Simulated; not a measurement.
# AgCl: a listed cell, distorted in several ways, part 2 of 2

How do energy, forces, pressure and gap of AgCl change under moves of single atoms, swapped elements, other functionals? Each case is one self-consistent run.

DFT PBE, scalar-relativistic, plane waves, PAW. Earlier steps stand in the parts before.

### Step 4. Another functional, on a distorted cell: PBEsol

What differs from the listed cell: strain xx, yy, zz, yz, xz, xy = -2.6, -2.6, -2.6, +0.0, +0.0, +0.0 %.

File input.yaml:

```yaml
crystal:
  lattice:
    - [3.3432474333, 0.0, 0.0]
    - [0.0, 3.3432474333, 0.0]
    - [0.0, 0.0, 3.3432474333]
  atoms:
    - { symbol: Ag, position: [0.0, 0.0, 0.0] }
    - { symbol: Cl, position: [0.5, 0.5, 0.5] }
basis:
  ecutwfc: 420
kpoints:
  mp_grid: { grid: [10, 10, 10] }
hamiltonian:
  xc: pbesol
scf:
  occupations: { method: gaussian, width: 0.05 }
output:
  forces: true
  stress: true
  eigenvalues: true
```

The program printed, shortened:

```text
Warning: RAYON_NUM_THREADS=1 ignored (pool sized by the plan → 1); use --threads N
[...]
Pseudopotentials: kind: paw
Pseudopotential: Ag, paw, valence charge 19, recommended cutoff 420 eV (normal), Ag.paw
Pseudopotential: Cl, paw, valence charge 7, recommended cutoff 420 eV (normal), Cl.paw
Functional definition: PBEsol
[...]
Crystal: 2 atoms, lattice volume = 37.368 Å³
Basis set: ecut = 420 eV, 739 PW (Γ), exchange–correlation on 48×48×48 points (8 copies of the dense FFT grid, shifted against one another)
Bands: 17, of which v1, the nominal top of the filled ones, is band 13 counted from 1 (12 counted from 0)
Symmetry: 48 space group operations
Space group: Pm-3m (ITA 221), of the structure as read, at distance tolerance 3.3e-5 Å
k-points: 56 of 1000
[...]
SCF iter   1: F=—  HF=-8583.570415 eV  |F-HF|=—  |Δ(HF+E_count)|=         —  Δρ=7.10e-3  dr2=1.95e-2  ethr=1.77e-3  ⟨swp⟩=5.4  Hψ=4475  notcnv=0
[...]
SCF iter   6: F=-8583.564518 eV  HF=-8583.564518 eV  |F-HF|=2.43e-9  |Δ(HF+E_count)|=   2.84e-8  Δρ=4.94e-6  dr2=9.02e-9  ethr=3.85e-10  ⟨swp⟩=5.0  Hψ=4142  notcnv=0
[...]
SCF converged after 6 iterations
Free energy (F): -8583.564518 eV
[...]
E sigma→0 (E₀):  -8583.564518 eV
Fermi energy:    9.953256 eV
[...]
--- Forces (eV/Å), atoms counted from 1 ---
  atom   1  Ag    -0.00000000     0.00000000     0.00000000
  atom   2  Cl     0.00000000    -0.00000000     0.00000000
[...]
--- Stress (GPa, compression-positive) ---
       -0.678981       0.000000      -0.000000
        0.000000      -0.678981       0.000000
        0.000000       0.000000      -0.678981
  P = ⅓ Tr σ = -0.6790 GPa (-6.790 kbar)
--- Band table (eV; the first three rows and the last of 56) ---
  k-point 0: bands = ["-80.0114", "-43.5571", "-43.5571", "-43.5571", "-5.3767", "6.6031", "6.6031", "7.7369", "7.7369", "7.7369", "7.9351", "7.9351", "7.9351", "10.1686", "18.7894", "18.7894", "23.8510"]
[...]
```

It took 1.4 s on 1 thread of an x86-64 CPU, shared host; peak memory 0.44 GiB.

### Step 5. A single atom displaced

Against the listed cell: atom 2 (Cl) moved by 0.37 Å.

File input.yaml:

```yaml
crystal:
  lattice:
    - [3.433973, 0.0, 0.0]
    - [0.0, 3.433973, 0.0]
    - [0.0, 0.0, 3.433973]
  atoms:
    - { symbol: Ag, position: [0.0, 0.0, 0.0] }
    - { symbol: Cl, position: [0.4639630248, 0.4966977026, 0.3969677397] }
basis:
  ecutwfc: 420
kpoints:
  mp_grid: { grid: [10, 10, 10] }
hamiltonian:
  xc: pbe
scf:
  occupations: { method: gaussian, width: 0.05 }
output:
  forces: true
  stress: true
  eigenvalues: true
  populations: true
```

The program printed, shortened:

```text
Warning: RAYON_NUM_THREADS=1 ignored (pool sized by the plan → 1); use --threads N
[...]
Pseudopotentials: kind: paw
Pseudopotential: Ag, paw, valence charge 19, recommended cutoff 420 eV (normal), Ag.paw
Pseudopotential: Cl, paw, valence charge 7, recommended cutoff 420 eV (normal), Cl.paw
Functional definition: PBE
[...]
Crystal: 2 atoms, lattice volume = 40.494 Å³
Basis set: ecut = 420 eV, 751 PW (Γ), exchange–correlation on 48×48×48 points (8 copies of the dense FFT grid, shifted against one another)
Bands: 17, of which v1, the nominal top of the filled ones, is band 13 counted from 1 (12 counted from 0)
Symmetry: 1 space group operations
Space group: P1 (ITA 1), of the structure as read, at distance tolerance 3.4e-5 Å
k-points: 504 of 1000 (time reversal used)
[...]
SCF converged after 6 iterations
Free energy (F): -8670.599737 eV
[...]
E sigma→0 (E₀):  -8670.599737 eV
Fermi energy:    8.832439 eV
[...]
--- Forces (eV/Å), atoms counted from 1 ---
  atom   1  Ag    -0.10556780    -0.01097290    -0.12582210
  atom   2  Cl     0.10557786     0.01097401     0.12582521
[...]
--- Stress (GPa, compression-positive) ---
        2.062668       0.036705       0.683436
        0.036705       2.285714       0.067914
        0.683436       0.067914       1.121285
  P = ⅓ Tr σ = 1.8232 GPa (18.232 kbar)
--- Band table (eV; the first three rows and the last of 504) ---
  k-point 0: bands = ["-81.1539", "-44.6947", "-44.6759", "-44.6735", "-6.2492", "5.3633", "5.6066", "6.1520", "6.2583", "6.6235", "7.2616", "7.2781", "7.3333", "9.1111", "17.0933", "17.7070", "22.1626"]
[...]
--- Löwdin populations: 2 sites ---
  site symbol       q [e]
     0     Ag     18.4084
     1     Cl      7.5003
  spilling = 0.003511 (of n_electrons = 26.000000)
```

Wall time 19 s (1 thread of an x86-64 CPU, shared host); peak memory 0.73 GiB.

By site:

```
atom  Löwdin electrons
 Ag1             18.41
 Cl2              7.50
```

Sizes of the forces (eV/Å): Ag1 0.16, Cl2 0.16.

### Step 6. A single atom displaced

Against the listed cell: atom 1 (Ag) moved by 0.04 Å.

input.yaml, as its differences from that of step 5:

```diff
@@ -6,4 +6,4 @@
   atoms:
-    - { symbol: Ag, position: [0.0, 0.0, 0.0] }
-    - { symbol: Cl, position: [0.4639630248, 0.4966977026, 0.3969677397] }
+    - { symbol: Ag, position: [0.0, 0.0, 0.0131043546] }
+    - { symbol: Cl, position: [0.5, 0.5, 0.5] }
 basis:
@@ -20,2 +20 @@
   eigenvalues: true
-  populations: true
```

The program printed, shortened:

```text
Warning: RAYON_NUM_THREADS=1 ignored (pool sized by the plan → 1); use --threads N
[...]
Pseudopotentials: kind: paw
Pseudopotential: Ag, paw, valence charge 19, recommended cutoff 420 eV (normal), Ag.paw
Pseudopotential: Cl, paw, valence charge 7, recommended cutoff 420 eV (normal), Cl.paw
Functional definition: PBE
[...]
Crystal: 2 atoms, lattice volume = 40.494 Å³
Basis set: ecut = 420 eV, 751 PW (Γ), exchange–correlation on 48×48×48 points (8 copies of the dense FFT grid, shifted against one another)
Bands: 17, of which v1, the nominal top of the filled ones, is band 13 counted from 1 (12 counted from 0)
Symmetry: 8 space group operations
Space group: P4mm (ITA 99), of the structure as read, at distance tolerance 3.4e-5 Å
k-points: 126 of 1000 (time reversal used)
[...]
SCF iter   1: F=—  HF=-8670.619740 eV  |F-HF|=—  |Δ(HF+E_count)|=         —  Δρ=1.62e-3  dr2=6.19e-4  ethr=1.77e-3  ⟨swp⟩=5.7  Hψ=10132  notcnv=0
[...]
SCF iter   6: F=-8670.620083 eV  HF=-8670.620083 eV  |F-HF|=7.08e-10  |Δ(HF+E_count)|=   3.80e-8  Δρ=2.76e-6  dr2=3.34e-9  ethr=1.45e-10  ⟨swp⟩=2.0  Hψ=6979  notcnv=0
[...]
SCF converged after 6 iterations
Free energy (F): -8670.620083 eV
[...]
E sigma→0 (E₀):  -8670.620083 eV
Fermi energy:    8.695715 eV
[...]
--- Forces (eV/Å), atoms counted from 1 ---
  atom   1  Ag     0.00000000     0.00000000    -0.00762998
  atom   2  Cl     0.00000000     0.00000000     0.00763012
[...]
--- Stress (GPa, compression-positive) ---
       -0.092545       0.000000      -0.000000
        0.000000      -0.092545       0.000000
       -0.000000       0.000000      -0.107273
  P = ⅓ Tr σ = -0.0975 GPa (-0.975 kbar)
--- Band table (eV; the first three rows and the last of 126) ---
  k-point 0: bands = ["-81.1637", "-44.6911", "-44.6907", "-44.6907", "-6.1669", "5.6822", "5.6893", "6.6116", "6.6116", "6.6260", "6.9126", "6.9169", "6.9169", "8.9800", "17.7208", "17.7344", "22.0756"]
[...]
```

It took 4.6 s on 1 thread of an x86-64 CPU, shared host; peak memory 0.51 GiB.

### Step 7. A single atom displaced

What differs from the listed cell: atom 2 (Cl) moved by 0.38 Å.

input.yaml, as its differences from that of step 6:

```diff
@@ -6,4 +6,4 @@
   atoms:
-    - { symbol: Ag, position: [0.0, 0.0, 0.0131043546] }
-    - { symbol: Cl, position: [0.5, 0.5, 0.5] }
+    - { symbol: Ag, position: [0.0, 0.0, 0.0] }
+    - { symbol: Cl, position: [0.5, 0.6092029553, 0.5] }
 basis:
@@ -20 +20,2 @@
   eigenvalues: true
+  populations: true
```

The program printed, shortened:

```text
Warning: RAYON_NUM_THREADS=1 ignored (pool sized by the plan → 1); use --threads N
[...]
Pseudopotentials: kind: paw
Pseudopotential: Ag, paw, valence charge 19, recommended cutoff 420 eV (normal), Ag.paw
Pseudopotential: Cl, paw, valence charge 7, recommended cutoff 420 eV (normal), Cl.paw
Functional definition: PBE
[...]
Crystal: 2 atoms, lattice volume = 40.494 Å³
Basis set: ecut = 420 eV, 751 PW (Γ), exchange–correlation on 48×48×48 points (8 copies of the dense FFT grid, shifted against one another)
Bands: 17, of which v1, the nominal top of the filled ones, is band 13 counted from 1 (12 counted from 0)
Symmetry: 8 space group operations
Space group: P4mm (ITA 99), of the structure as read, at distance tolerance 3.4e-5 Å
k-points: 126 of 1000 (time reversal used)
[...]
SCF converged after 6 iterations
Free energy (F): -8670.604115 eV
[...]
E sigma→0 (E₀):  -8670.604115 eV
Fermi energy:    8.845494 eV
[...]
--- Forces (eV/Å), atoms counted from 1 ---
  atom   1  Ag    -0.00000000     0.10619346     0.00000000
  atom   2  Cl     0.00000000    -0.10619499     0.00000000
[...]
--- Stress (GPa, compression-positive) ---
        2.154362      -0.000000       0.000000
       -0.000000       0.957892       0.000000
        0.000000       0.000000       2.154362
  P = ⅓ Tr σ = 1.7555 GPa (17.555 kbar)
--- Band table (eV; the first three rows and the last of 126) ---
  k-point 0: bands = ["-81.1522", "-44.6956", "-44.6717", "-44.6717", "-6.2479", "5.3524", "5.6714", "6.2018", "6.2018", "6.6030", "7.2526", "7.2526", "7.3428", "9.1160", "17.0542", "17.7814", "22.1626"]
[...]
--- Löwdin populations: 2 sites ---
  site symbol       q [e]
     0     Ag     18.4087
     1     Cl      7.5003
  spilling = 0.003498 (of n_electrons = 26.000000)
```

Run time: 4.9 s. Hardware: 1 thread of an x86-64 CPU, shared host; peak memory 0.5 GiB.

Per atom:

```
atom  Löwdin electrons
 Ag1             18.41
 Cl2              7.50
```

### Step 8. Another functional, on a distorted cell: PBEsol

The change: strain xx, yy, zz, yz, xz, xy = +0.2, +0.2, +0.2, +0.0, +0.0, +0.0 %.

File input.yaml:

```yaml
crystal:
  lattice:
    - [3.4415277406, 0.0, 0.0]
    - [0.0, 3.4415277406, 0.0]
    - [0.0, 0.0, 3.4415277406]
  atoms:
    - { symbol: Ag, position: [0.0, 0.0, 0.0] }
    - { symbol: Cl, position: [0.5, 0.5, 0.5] }
basis:
  ecutwfc: 420
kpoints:
  mp_grid: { grid: [10, 10, 10] }
hamiltonian:
  xc: pbesol
scf:
  occupations: { method: gaussian, width: 0.05 }
output:
  forces: true
  stress: true
  eigenvalues: true
```

The program printed, shortened:

```text
Warning: RAYON_NUM_THREADS=1 ignored (pool sized by the plan → 1); use --threads N
[...]
Pseudopotentials: kind: paw
Pseudopotential: Ag, paw, valence charge 19, recommended cutoff 420 eV (normal), Ag.paw
Pseudopotential: Cl, paw, valence charge 7, recommended cutoff 420 eV (normal), Cl.paw
Functional definition: PBEsol
[...]
Crystal: 2 atoms, lattice volume = 40.762 Å³
Basis set: ecut = 420 eV, 799 PW (Γ), exchange–correlation on 48×48×48 points (8 copies of the dense FFT grid, shifted against one another)
Bands: 17, of which v1, the nominal top of the filled ones, is band 13 counted from 1 (12 counted from 0)
Symmetry: 48 space group operations
Space group: Pm-3m (ITA 221), of the structure as read, at distance tolerance 3.4e-5 Å
k-points: 56 of 1000
[...]
SCF iter   1: F=—  HF=-8583.509021 eV  |F-HF|=—  |Δ(HF+E_count)|=         —  Δρ=7.02e-3  dr2=2.37e-2  ethr=1.77e-3  ⟨swp⟩=5.6  Hψ=4430  notcnv=0
[...]
SCF iter   6: F=-8583.501711 eV  HF=-8583.501711 eV  |F-HF|=8.97e-10  |Δ(HF+E_count)|=   4.89e-8  Δρ=5.29e-6  dr2=5.84e-9  ethr=3.85e-10  ⟨swp⟩=5.0  Hψ=4103  notcnv=0
[...]
SCF converged after 6 iterations
Free energy (F): -8583.501711 eV
[...]
E sigma→0 (E₀):  -8583.501711 eV
Fermi energy:    8.405660 eV
[...]
--- Forces (eV/Å), atoms counted from 1 ---
  atom   1  Ag    -0.00000000     0.00000000    -0.00000000
  atom   2  Cl     0.00000000     0.00000000     0.00000000
[...]
--- Stress (GPa, compression-positive) ---
       -4.840896       0.000000       0.000000
        0.000000      -4.840896       0.000000
       -0.000000       0.000000      -4.840896
  P = ⅓ Tr σ = -4.8409 GPa (-48.409 kbar)
--- Band table (eV; the first three rows and the last of 56) ---
  k-point 0: bands = ["-81.3095", "-44.8573", "-44.8573", "-44.8573", "-6.3386", "5.4685", "5.4685", "6.4124", "6.4124", "6.4124", "6.6925", "6.6925", "6.6925", "8.6042", "17.3799", "17.3799", "21.6514"]
[...]
```

It took 1.4 s on 1 thread of an x86-64 CPU, shared host; peak memory 0.45 GiB.

### Step 9. Summary of results

The summary covers parts 1 to 2.

| step | case | energy (meV/atom) | pressure (GPa) | largest force (eV/Å) | gap on the mesh (eV) |
| --- | --- | --- | --- | --- | --- |
|  | listed cell, run earlier | 0 | -0.1 | 0.00 | 0.57 |
| 3 | substitution of an element, cell strained: Ag → Ru | n/a | -6.2 | 0.00 | 0.00 |
| 4 | another functional, on a distorted cell: PBEsol | n/a | -0.7 | 0.00 | 0.44 |
| 5 | a single atom displaced | +10.3 | 1.8 | 0.16 | 0.56 |
| 6 | a single atom displaced | +0.1 | -0.1 | 0.01 | 0.57 |
| 7 | a single atom displaced | +8.1 | 1.8 | 0.11 | 0.54 |
| 8 | another functional, on a distorted cell: PBEsol | n/a | -4.8 | 0.00 | 0.41 |

Energies are counted from the listed cell, with the smearing taken to zero. Other atoms or functionals have another zero of energy (n/a). A gap of 0.00 means none on the mesh at this level.

What this shows: The listed cell carries -0.1 GPa and forces up to 0.00 eV/Å at this level, so it is close to this functional's equilibrium. The lowest comparable point ties with the listed cell within 3 meV/atom. The costliest is step 5, at 10 meV/atom. Among the distorted cells of the listed formula and level the largest force, 0.16 eV/Å, comes in step 5, shared by 2 atoms. Among the distorted cells of the listed formula and level the gap runs from 0.54 eV to 0.57 eV.

The gaps are Kohn-Sham values of a semilocal functional, not quasiparticle or optical gaps. Such gaps usually fall short of the measured ones.
